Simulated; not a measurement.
# KLuS2: further runs on the relaxed cell

This session takes KLuS2 and sets out to relax it again with other functionals.

Computed with an electronic-structure code (DFT PBE, scalar-relativistic, plane waves, PAW, unless a step's input says otherwise).

## Step 1: Starting point

The structure is trigonal, space group R-3m (No. 166). Conventional cell: a = 3.973 Å, b = 3.973 Å, c = 22.049 Å, α = 90.00°, β = 90.00°, γ = 120.00°. K (site symmetry -3m) has 6 S at 3.19 Å as nearest neighbours. Around Lu (site symmetry -3m) lie 6 S at 2.72 Å. Around S (site symmetry 3m) lie 3 Lu at 2.72 Å and 3 K at 3.19 Å.

As a file:

```xyz
4
Lattice="1.9866 1.1469 7.3497 -1.9866 1.1469 7.3497 0.0000 -2.2939 7.3497" Properties=species:S:1:pos:R:3 pbc="T T T"
K     0.0000    0.0000    0.0000
Lu    0.0000    0.0000   11.0245
S     0.0000    0.0000    5.1350
S     0.0000    0.0000   16.9140
```

This cell was relaxed beforehand with the same method: volume 25.12 Å³/atom, gap on the mesh 2.38 eV.

## Step 2: The cell under PBEsol

The input, input.yaml:

```yaml
crystal:
  lattice:
    - [1.9865579261, 1.1469397534, 7.3496772893]
    - [-1.9865579261, 1.1469397534, 7.3496772893]
    - [0.0, -2.2938795067, 7.3496772893]
  atoms:
    - { symbol: K, position: [0.0, 0.0, 0.0] }
    - { symbol: Lu, position: [0.5, 0.5, 0.5] }
    - { symbol: S, position: [0.2328922231, 0.2328922231, 0.2328922231] }
    - { symbol: S, position: [0.7671077769, 0.7671077769, 0.7671077769] }
basis:
  ecutwfc: 420
kpoints:
  mp_grid: { grid: [9, 9, 9] }
hamiltonian:
  xc: pbesol
scf:
  occupations: { method: gaussian, width: 0.02 }
output:
  forces: true
  stress: true
  eigenvalues: true
  write_density: true
  write_potential: true
  elf: true
  volumetric_format: npy
relax:
  adjacent_minimum: "off"
  f_tol: 0.005
  max_steps: 50
  cell: { stress_tol: 0.05 }
```

On the command line:

```
$ dft run input.yaml --threads 2 --pin off --max-ram 5120MiB --backend cpu --events-out ev --progress --plain --runs-dir out
```

Log:

```text
Warning: RAYON_NUM_THREADS=2 ignored (pool sized by the plan → 2); use --threads N
basis.fft_grid_basis auto: the FFT boxes are laid along the combinations [[1, -1, 0], [0, 1, 0], [0, -1, 1]] of the cell's own vectors, 3.973, 7.699 and 3.973 Å long. The dense box has 27×54×27 points. Along the cell's own vectors, as sized, it would have 54×54×54, 4.00 times as many. Of the 12 symmetry operations that the crystal satisfies within crystal.symmetry.tolerance (time reversal apart; of a slab, those that keep its plane) the dense box along the cell's own vectors carries 12, and the one as laid loses 8 of those. basis.fft_grid_basis: typed keeps the cell's own vectors: state it where this run's energies or levels are differenced outside the engine with another run's, or held beside a run that keeps those vectors. Those combinations have planes normal to reciprocal vector 3, as the cell's own vectors have. Each planar average written beside output.write_density, output.write_potential has a row for each plane of the box: 27. The volumetric files lie along those combinations, not along the cell's own vectors: a cube or XSF file states them, and fields.json those of NumPy files.
Engine: dft, x86_64-unknown-linux-gnu
Pseudopotentials: kind: paw
Pseudopotential: K, paw, valence charge 9, recommended cutoff 420 eV (normal), K.paw
Pseudopotential: Lu, paw, valence charge 25, recommended cutoff 420 eV (normal), Lu.paw
Pseudopotential: S, paw, valence charge 6, recommended cutoff 420 eV (normal), S.paw
Functional definition: PBEsol
  exchange = pbesol_x
  correlation = pbesol_c
Crystal: 4 atoms, lattice volume = 100.476 Å³
Basis set: ecut = 420 eV, 1987 PW (Γ), FFT grids on a1−a2, a2, −a2+a3, exchange–correlation on 54×108×54 points (8 copies of the dense FFT grid, shifted against one another)
Bands: 28, of which v1, the nominal top of the filled ones, is band 23 counted from 1 (22 counted from 0)
Symmetry: 12 space group operations
Space group: R-3m (ITA 166), of the structure as read, at distance tolerance 4.6e-5 Å
k-points: 85 of 729
Non-local potential: K, projectors of the file, l = 0: 3, l = 1: 2, l = 2: 2
Non-local potential: Lu, projectors of the file, l = 0: 3, l = 1: 2, l = 2: 2, l = 3: 3
Non-local potential: S, projectors of the file, l = 0: 2, l = 1: 2, l = 2: 2
PAW form: soft (Blöchl's): semilocal exchange-correlation on the pseudo side does not see the compensation charge
PAW frozen core: K, regenerated for the run's functional, and the local potential with it (the file was generated under x = pbe(κ = 0.804, μ = 0.2195149727645171), c = pbe(β = 0.06672455060314922))
PAW frozen core: Lu, regenerated for the run's functional, and the local potential with it (the file was generated under x = pbe(κ = 0.804, μ = 0.2195149727645171), c = pbe(β = 0.06672455060314922))
PAW frozen core: S, regenerated for the run's functional, and the local potential with it (the file was generated under x = pbe(κ = 0.804, μ = 0.2195149727645171), c = pbe(β = 0.06672455060314922))
PAW one-centre angular grid: K, 110 points (default); XC on 64 Gauss nodes
PAW one-centre angular grid: Lu, 590 points (default); XC on 64 Gauss nodes
PAW one-centre angular grid: S, 110 points (default); XC on 64 Gauss nodes
Initial density: superposition of atomic densities (neutral atoms: chi_scale 0, normalization atom), corrected by the library's trained network
Initial wavefunctions: pseudopotential atomic-orbital guess
Functional: x = pbesol(κ = 0.804, μ = 0.12345679012345678), c = pbesol(β = 0.046)
SCF iter   1: F=—  HF=-17904.825108 eV  |F-HF|=—  |Δ(HF+E_count)|=         —  Δρ=4.59e-3  dr2=3.84e-2  ethr=1.77e-3  ⟨swp⟩=7.8  Hψ=12895  notcnv=0
preconditioner: auto → Resta (q_TF=auto, 2.395 Å⁻¹)  ε∞=5.9  [insulator: Δε(μ)=2.154 eV  Ē_g=10.026 eV  σ=0.020 eV  W_gap=1.00  n_scr=28 (ndim 8)  ℏωp=22.2 eV  f_vac=0.066  D(μ)=0.00/eV (n_scr^D=0)  ε∞_Penn≈5.9]
SCF iter   2: F=—  HF=-17904.813939 eV  |F-HF|=—  |Δ(HF+E_count)|=   1.12e-2  Δρ=1.89e-3  dr2=5.78e-3  ethr=8.35e-5  ⟨swp⟩=3.8  Hψ=5627  notcnv=0  defer=85
SCF iter   3: F=—  HF=-17904.812876 eV  |F-HF|=—  |Δ(HF+E_count)|=   1.06e-3  Δρ=5.89e-4  dr2=2.67e-4  ethr=1.26e-5  ⟨swp⟩=2.0  Hψ=4022  notcnv=0  defer=85
SCF iter   4: F=—  HF=-17904.812743 eV  |F-HF|=—  |Δ(HF+E_count)|=   1.33e-4  Δρ=4.09e-4  dr2=1.67e-4  ethr=5.80e-7  ⟨swp⟩=3.0  Hψ=4793  notcnv=0  defer=85
SCF iter   5: F=—  HF=-17904.812757 eV  |F-HF|=—  |Δ(HF+E_count)|=   1.44e-5  Δρ=1.59e-4  dr2=3.66e-5  ethr=3.63e-7  ⟨swp⟩=2.6  Hψ=4334  notcnv=0  defer=85
SCF iter   6: F=—  HF=-17904.812780 eV  |F-HF|=—  |Δ(HF+E_count)|=   2.30e-5  Δρ=4.63e-5  dr2=3.91e-6  ethr=7.95e-8  ⟨swp⟩=2.0  Hψ=3545  notcnv=0  defer=85
SCF iter   7: F=—  HF=-17904.812783 eV  |F-HF|=—  |Δ(HF+E_count)|=   3.03e-6  Δρ=1.54e-5  dr2=2.80e-7  ethr=8.50e-9  ⟨swp⟩=2.1  Hψ=4312  notcnv=0  defer=85
SCF iter   8: F=-17904.812783 eV  HF=-17904.812783 eV  |F-HF|=1.87e-9  |Δ(HF+E_count)|=   8.71e-8  Δρ=4.58e-6  dr2=2.07e-8  ethr=2.17e-10  ⟨swp⟩=17.4  Hψ=27800  notcnv=0
SCF 1 converged in 8 iterations: F = -17904.812783 eV  dr2 = 2.07e-8
  Residual-converged pass: ⟨swp⟩=1.0  Hψ=2722  notcnv=0  max |occ|·‖R‖ = 7.1e-9 eV (tolerance 1.0e-8 eV)  dr2=2.07e-8  dr2_onsite=7.44e-9  max |Δocc| = 0.0e0
relax step   1: F+E_penalty+E_count = -17904.81278350 eV  Δ(F+E_penalty+E_count) = +0.000e0 eV  max|allowed force component| = 1.579e-1 eV/Å  Δτ_max = 0.0000 Å  P = -2.448 GPa  Ω = 100.476 Å³  (8 SCF iters, dr2 threshold 1.00e-7 eV, accepted)
Crystal: 4 atoms, lattice volume = 94.865 Å³
Basis set: ecut = 420 eV, 1873 PW (Γ), FFT grids on a1−a2, a2, −a2+a3, exchange–correlation on 54×108×54 points (8 copies of the dense FFT grid, shifted against one another)
Initial density: handed on by an earlier stage of this run
Initial wavefunctions: those handed on with the density
iter 1 solved again at ethr=3.08e-5 eV; its pass at ethr=3.10e-3 eV (dr2=1.42e-2 eV) is discarded
SCF iter   1: F=—  HF=-17904.835741 eV  |F-HF|=—  |Δ(HF+E_count)|=         —  Δρ=2.28e-3  dr2=1.37e-2  ethr=3.08e-5  ⟨swp⟩=2.0  Hψ=17290  notcnv=0
preconditioner: auto → Resta (q_TF=auto, 2.418 Å⁻¹)  ε∞=6.1  [insulator: Δε(μ)=2.109 eV  Ē_g=10.126 eV  σ=0.020 eV  W_gap=1.00  n_scr=28 (ndim 8)  ℏωp=22.9 eV  f_vac=0.054  D(μ)=0.00/eV (n_scr^D=0)  ε∞_Penn≈6.1]
SCF iter   2: F=—  HF=-17904.832678 eV  |F-HF|=—  |Δ(HF+E_count)|=   3.06e-3  Δρ=1.28e-3  dr2=3.73e-3  ethr=2.97e-5  ⟨swp⟩=3.2  Hψ=3439  notcnv=0
SCF iter   3: F=—  HF=-17904.831765 eV  |F-HF|=—  |Δ(HF+E_count)|=   9.12e-4  Δρ=3.10e-4  dr2=1.16e-4  ethr=8.12e-6  ⟨swp⟩=3.1  Hψ=4799  notcnv=0
SCF iter   4: F=—  HF=-17904.831875 eV  |F-HF|=—  |Δ(HF+E_count)|=   1.09e-4  Δρ=3.41e-4  dr2=6.81e-5  ethr=2.52e-7  ⟨swp⟩=3.0  Hψ=5369  notcnv=0
SCF iter   5: F=—  HF=-17904.831807 eV  |F-HF|=—  |Δ(HF+E_count)|=   6.77e-5  Δρ=1.22e-4  dr2=1.89e-5  ethr=1.48e-7  ⟨swp⟩=3.0  Hψ=5387  notcnv=0
SCF iter   6: F=—  HF=-17904.831795 eV  |F-HF|=—  |Δ(HF+E_count)|=   1.19e-5  Δρ=3.54e-5  dr2=1.48e-6  ethr=4.11e-8  ⟨swp⟩=2.9  Hψ=4857  notcnv=0
SCF iter   7: F=-17904.831796 eV  HF=-17904.831796 eV  |F-HF|=2.74e-8  |Δ(HF+E_count)|=   5.18e-7  Δρ=9.52e-6  dr2=1.69e-7  ethr=8.70e-10  ⟨swp⟩=15.4  Hψ=28932  notcnv=0
SCF 2 converged in 7 iterations: F = -17904.831796 eV  dr2 = 1.69e-7
relax step   2: F+E_penalty+E_count = -17904.83179578 eV  Δ(F+E_penalty+E_count) = -1.901e-2 eV  max|allowed force component| = 3.885e-1 eV/Å  Δτ_max = 0.0245 Å  P = +1.308 GPa  Ω = 94.865 Å³  energy of the carried Pulay correction = +6.433e-4 eV  (7 SCF iters, dr2 threshold 4.00e-7 eV, accepted)
Crystal: 4 atoms, lattice volume = 94.974 Å³
Basis set: ecut = 420 eV, 1885 PW (Γ), FFT grids on a1−a2, a2, −a2+a3, exchange–correlation on 54×108×54 points (8 copies of the dense FFT grid, shifted against one another)
iter 1 solved again at ethr=7.23e-6 eV; its pass at ethr=3.10e-3 eV (dr2=3.33e-3 eV) is discarded
SCF iter   1: F=—  HF=-17904.845898 eV  |F-HF|=—  |Δ(HF+E_count)|=         —  Δρ=1.42e-3  dr2=3.25e-3  ethr=7.23e-6  ⟨swp⟩=3.1  Hψ=15516  notcnv=0
preconditioner: auto → Resta (q_TF=auto, 2.418 Å⁻¹)  ε∞=6.1  [insulator: Δε(μ)=2.086 eV  Ē_g=10.133 eV  σ=0.020 eV  W_gap=1.00  n_scr=28 (ndim 8)  ℏωp=22.9 eV  f_vac=0.052  D(μ)=0.00/eV (n_scr^D=0)  ε∞_Penn≈6.1]
SCF iter   2: F=—  HF=-17904.845358 eV  |F-HF|=—  |Δ(HF+E_count)|=   5.41e-4  Δρ=8.40e-4  dr2=1.22e-3  ethr=7.07e-6  ⟨swp⟩=1.3  Hψ=2419  notcnv=0
SCF iter   3: F=—  HF=-17904.845158 eV  |F-HF|=—  |Δ(HF+E_count)|=   1.99e-4  Δρ=2.60e-4  dr2=5.84e-5  ethr=2.66e-6  ⟨swp⟩=2.6  Hψ=4289  notcnv=0
SCF iter   4: F=—  HF=-17904.845133 eV  |F-HF|=—  |Δ(HF+E_count)|=   2.49e-5  Δρ=1.25e-4  dr2=1.18e-5  ethr=1.27e-7  ⟨swp⟩=3.0  Hψ=5346  notcnv=0
SCF iter   5: F=—  HF=-17904.845132 eV  |F-HF|=—  |Δ(HF+E_count)|=   1.21e-6  Δρ=3.88e-5  dr2=2.93e-6  ethr=2.57e-8  ⟨swp⟩=2.4  Hψ=4369  notcnv=0
SCF iter   6: F=-17904.845132 eV  HF=-17904.845132 eV  |F-HF|=4.19e-8  |Δ(HF+E_count)|=   1.13e-7  Δρ=1.23e-5  dr2=2.23e-7  ethr=8.70e-10  ⟨swp⟩=12.4  Hψ=25908  notcnv=0
SCF 3 converged in 6 iterations: F = -17904.845132 eV  dr2 = 2.23e-7
relax step   3: F+E_penalty+E_count = -17904.84513198 eV  Δ(F+E_penalty+E_count) = -1.334e-2 eV  max|allowed force component| = 1.528e-1 eV/Å  Δτ_max = 0.0568 Å  P = +0.132 GPa  Ω = 94.974 Å³  energy of the carried Pulay correction = +6.305e-4 eV  (6 SCF iters, dr2 threshold 4.00e-7 eV, accepted)
[... 10 lines left out ...]
relax step   4: F+E_penalty+E_count = -17904.84889093 eV  Δ(F+E_penalty+E_count) = -3.759e-3 eV  max|allowed force component| = 1.235e-2 eV/Å  Δτ_max = 0.0209 Å  P = +0.133 GPa  Ω = 95.566 Å³  energy of the carried Pulay correction = +5.609e-4 eV  (5 SCF iters, dr2 threshold 4.00e-7 eV, accepted)
[... 8 lines left out ...]
relax step   5: F+E_penalty+E_count = -17904.84895387 eV  Δ(F+E_penalty+E_count) = -6.294e-5 eV  max|allowed force component| = 6.424e-4 eV/Å  Δτ_max = 0.0001 Å  P = -0.002 GPa  Ω = 95.773 Å³  energy of the carried Pulay correction = +5.367e-4 eV  (4 SCF iters, dr2 threshold 4.87e-8 eV, accepted)
Initial wavefunctions: pseudopotential atomic-orbital guess (no wavefunctions were taken with the density)
iter 1 solved again at ethr=4.15e-8 eV; its pass at ethr=3.10e-3 eV (dr2=1.91e-5 eV) is discarded
SCF iter   1: F=—  HF=-17904.848437 eV  |F-HF|=—  |Δ(HF+E_count)|=         —  Δρ=3.16e-5  dr2=1.47e-7  ethr=4.15e-8  ⟨swp⟩=4.9  Hψ=23183  notcnv=0
preconditioner: auto → Resta (q_TF=auto, 2.414 Å⁻¹)  ε∞=6.1  [insulator: Δε(μ)=2.133 eV  Ē_g=10.114 eV  σ=0.020 eV  W_gap=1.00  n_scr=28 (ndim 8)  ℏωp=22.8 eV  f_vac=0.055  D(μ)=0.00/eV (n_scr^D=0)  ε∞_Penn≈6.1]
SCF iter   2: F=—  HF=-17904.848455 eV  |F-HF|=—  |Δ(HF+E_count)|=   1.80e-5  Δρ=2.41e-5  dr2=2.80e-7  ethr=3.20e-10  ⟨swp⟩=3.4  Hψ=6334  notcnv=0
SCF iter   3: F=—  HF=-17904.848455 eV  |F-HF|=—  |Δ(HF+E_count)|=   7.84e-8  Δρ=1.30e-5  dr2=4.02e-8  ethr=3.20e-10  ⟨swp⟩=3.0  Hψ=4945  notcnv=0
SCF iter   4: F=—  HF=-17904.848455 eV  |F-HF|=—  |Δ(HF+E_count)|=   2.68e-8  Δρ=2.83e-6  dr2=2.40e-9  ethr=8.74e-11  ⟨swp⟩=2.0  Hψ=4130  notcnv=0
SCF iter   5: F=—  HF=-17904.848455 eV  |F-HF|=—  |Δ(HF+E_count)|=   3.35e-9  Δρ=6.06e-7  dr2=2.87e-10  ethr=5.22e-12  ⟨swp⟩=3.2  Hψ=5000  notcnv=0
SCF iter   6: F=—  HF=-17904.848455 eV  |F-HF|=—  |Δ(HF+E_count)|=  1.96e-10  Δρ=1.25e-7  dr2=2.26e-11  ethr=1.00e-12  ⟨swp⟩=7.5  Hψ=18985  notcnv=0
SCF iter   7: F=-17904.848455 eV  HF=-17904.848455 eV  |F-HF|=7.28e-12  |Δ(HF+E_count)|=  2.18e-11  Δρ=4.30e-8  dr2=4.36e-12  ethr=1.00e-12  ⟨swp⟩=7.6  Hψ=14611  notcnv=0
SCF 6 converged in 7 iterations: F = -17904.848455 eV  dr2 = 4.36e-12
relax step   6: F+E_penalty+E_count = -17904.84845465 eV  Δ(F+E_penalty+E_count) = +4.992e-4 eV  max|allowed force component| = 4.864e-4 eV/Å  Δτ_max = 0.0000 Å  P = -0.005 GPa  Ω = 95.773 Å³  stress off target by 6.16e-3 GPa  SCF on the basis re-selected at this cell (its energy is not comparable with the rows above)  (7 SCF iters)
basis re-selected at this cell: Δ(F+E_penalty+E_count) = +4.992e-4 eV, ΔP = -0.003 GPa vs the last step (what re-selecting the basis moved, of the pressure what is left beyond the Pulay correction that the steps carried, after the strain that the cell walked since its last selection, with what the two solves' SCF thresholds leave and, on support functions, any second-order correction that the steps lacked; it is no measure of the basis error at this ecutwfc). This SCF's stress stands 6.16e-3 GPa from its target on what of the cell is left free (relax.cell.stress_tol is 5.00e-2 GPa) and its largest allowed force component is 4.86e-4 eV/Å (relax.f_tol is 5.00e-3 eV/Å): within both
SCF converged after 7 iterations
Free energy (F): -17904.848455 eV
Harris-Foulkes:  -17904.848455 eV  (|F-HF|=7.28e-12)
Internal energy: -17904.848455 eV  (E = F + TS)
E sigma→0 (E₀):  -17904.848455 eV
Fermi energy:    8.378347 eV
--- Per-component energies (eV) ---
  E_band       = -177.327391
  E_kinetic    = 889.348325
  E_local      = -9508.927504  (includes V_loc(G=0)·N_el)
  E_nonlocal   = 652.110688
  E_hartree    = 4039.336794
  E_xc         = -544.914807
  E_vxc        = -599.495631  (∫ρ·V_xc dr)
  E_paw        = -9185.197937  (= ΣΔE_a)
  E_vpaw       = 310.963021  (= ΣTr[D̂ρ^β])
  E_aug_tail   = 0.000029  (compensation charges beyond the density's cutoff)
  E_ewald      = -4248.027995
  E_core_change = 1.423951  (= ΣΔE_core)
  E_smearing   = -0.000000  (= −TS)
  E_closure    = 0.000000  (closes the sum)
  Σ components = -17904.848455   (vs F -17904.848455, Δ=0.00e0)
--- Forces (eV/Å), atoms counted from 1 ---
  atom   1  K      0.00000000     0.00000000    -0.00000000
  atom   2  Lu     0.00000000    -0.00000000     0.00000000
  atom   3  S      0.00000000    -0.00000000    -0.00048643
  atom   4  S      0.00000000     0.00000000     0.00048643
  max |Σ_I F_I| component: 5.42e-20 eV/Å
--- Stress (GPa, compression-positive) ---
       -0.006158       0.000000       0.000000
        0.000000      -0.006158       0.000000
        0.000000       0.000000      -0.001632
  P = ⅓ Tr σ = -0.0046 GPa (-0.046 kbar)
--- Band table (eV; the first three rows and the last of 85) ---
  k-point 0: bands = ["-47.5770", "-21.6095", "-18.3389", "-18.2248", "-18.2248", "-5.4524", "-5.0896", "-5.0896", "-4.6064", "-3.2490", "3.6179", "3.6179", "3.6286", "3.6666", "3.6877", "3.6877", "3.7182", "3.7813", "5.4903", "5.4903", "6.9530", "7.3119", "7.3119", "10.7984", "10.9334", "10.9334", "11.0225", "12.7739"]
  k-point 1: bands = ["-47.5766", "-21.6057", "-18.3352", "-18.2428", "-18.2286", "-5.4269", "-5.1686", "-5.0989", "-4.4627", "-3.2924", "3.6123", "3.6225", "3.6340", "3.6633", "3.6679", "3.6870", "3.7103", "3.9548", "5.3084", "5.5376", "6.6856", "6.9890", "7.1306", "10.7518", "11.0305", "11.2307", "11.5902", "12.5151"]
  k-point 2: bands = ["-47.5755", "-21.5960", "-18.3258", "-18.2878", "-18.2384", "-5.3590", "-5.3095", "-5.1221", "-4.1553", "-3.3895", "3.6015", "3.6334", "3.6422", "3.6572", "3.6719", "3.6859", "3.6934", "4.2958", "4.9850", "5.6415", "5.6532", "6.7692", "6.8827", "10.3861", "11.5789", "11.8689", "12.3019", "12.9022"]
  k-point 84: bands = ["-47.5766", "-21.6058", "-18.3349", "-18.2428", "-18.2286", "-5.5540", "-5.1511", "-5.0989", "-4.0558", "-3.6199", "3.6080", "3.6136", "3.6216", "3.6674", "3.6767", "3.6869", "3.7104", "4.3540", "5.1353", "5.5768", "6.4513", "6.7115", "7.0482", "10.6543", "11.2710", "11.4042", "12.2186", "12.6001"]
--- Relaxed structure (5 steps of the walk, 5 accepted, 1 SCFs on fresh bases) ---
  F+E_penalty+E_count = -17904.84845465 eV   max|allowed force component| = 4.864e-4 eV/Å   (the final SCF, on the basis selected at the relaxed cell)
  cell:  # Å, volume = 95.7734 Å³
    - [1.9545592703536105, 1.128465320902147, 7.2369650583384315]
    - [-1.9545592703536105, 1.128465320902147, 7.2369650583384315]
    - [6.836037144526768e-33, -2.2569306417550603, 7.236965058346108]
  atoms:
    - { symbol: K, position: [7.898304787147818e-20, 7.89830478714789e-20, 7.89830478732119e-20] }
    - { symbol: Lu, position: [0.49999999999999994, 0.49999999999999994, 0.5] }
    - { symbol: S, position: [0.23341190891750183, 0.23341190891750183, 0.23341190891750188] }
    - { symbol: S, position: [0.7665880910824983, 0.7665880910824983, 0.7665880910824985] }
```

Run time: 2.5 min. Hardware: 2 threads of an x86-64 CPU, shared host; peak memory 0.56 GiB.

The steps of the relaxation:

```
step  energy from step 1 (eV/cell)  largest force component (eV/Å)  pressure (GPa)  volume (Å³)
   1                        0.0000                          0.1579           -2.45       100.48
   2                       -0.0190                          0.3885            1.31        94.87
   3                       -0.0323                          0.1528            0.13        94.97
   4                       -0.0361                          0.0124            0.13        95.57
   5                       -0.0362                          0.0006            0.00        95.77
   6                       -0.0357                          0.0005            0.00        95.77
```

Step 1 is the start. Step 6 repeats the geometry before it on a plane-wave basis chosen anew for that cell, so its energy need not be comparable with the rows above.

Lengths and angles in the start's conventional setting:

|  | before | after | change |
| --- | --- | --- | --- |
| a (Å) | 3.973 | 3.909 | -1.6 % |
| b (Å) | 3.973 | 3.909 | -1.6 % |
| c (Å) | 22.049 | 21.711 | -1.5 % |
| volume (Å³/atom) | 25.12 | 23.94 | -4.7 % |
| shortest distance (Å) | 2.719 | 2.682 | -1.4 % |
| space group (0.01 Å) | R-3m | R-3m | same |

Forces and stress were held to the start's 12 operations: a distortion of lower symmetry was not tested.

Axes a, b and c in the maps are those of this run's conventional cell (a, b, c = 3.909, 3.909, 21.711 Å).

Density in a lattice plane of the grid's cell (edges 3.91 and 21.71 Å, at 0.000 of the third edge), which holds K and Lu and S.

Ten even steps from ' ' (0.01 e/Å³) to '@' (47.44 e/Å³):
```
            
            
            
            
            
            
            
            
            
@@..      ..
            
            
            
            
            
            
            
            
            
            
```
Columns run along the first of these edges and rows up along the second, over one cell in 6 and 20 even steps from the bottom left corner. Atoms in the plane (fractional): K at (0.00, 0.00), Lu at (0.00, 0.50), S at (1.00, 0.23), S at (1.00, 0.77).

ELF in the same plane.

Values, 12 rows by 6 columns:
```
0.02 0.11 0.66 0.81 0.66 0.11
0.50 0.27 0.06 0.12 0.06 0.27
0.36 0.84 0.65 0.07 0.65 0.84
0.05 0.02 0.18 0.49 0.17 0.02
0.04 0.20 0.66 0.76 0.66 0.20
0.79 0.80 0.07 0.15 0.07 0.80
0.04 0.20 0.66 0.76 0.66 0.20
0.05 0.02 0.17 0.49 0.18 0.02
0.36 0.84 0.65 0.07 0.65 0.84
0.50 0.27 0.06 0.12 0.06 0.27
0.02 0.11 0.66 0.81 0.66 0.11
0.51 0.87 0.21 0.01 0.21 0.87
```
Columns run along the first of these edges and rows up along the second, over one cell in 6 and 12 even steps from the bottom left corner. Atoms in the plane (fractional): K at (0.00, 0.00), Lu at (0.00, 0.50), S at (1.00, 0.23), S at (1.00, 0.77).

Both are smooth fields of the valence electrons: close to the nuclei they are not physical.

Maxima of ELF outside the ion cores: 0.89 in the shell around S, 0.9 Å from S; 0.89 beside S, off the lines to its neighbours, 0.9 Å from S.

[end of part 1 of 3]
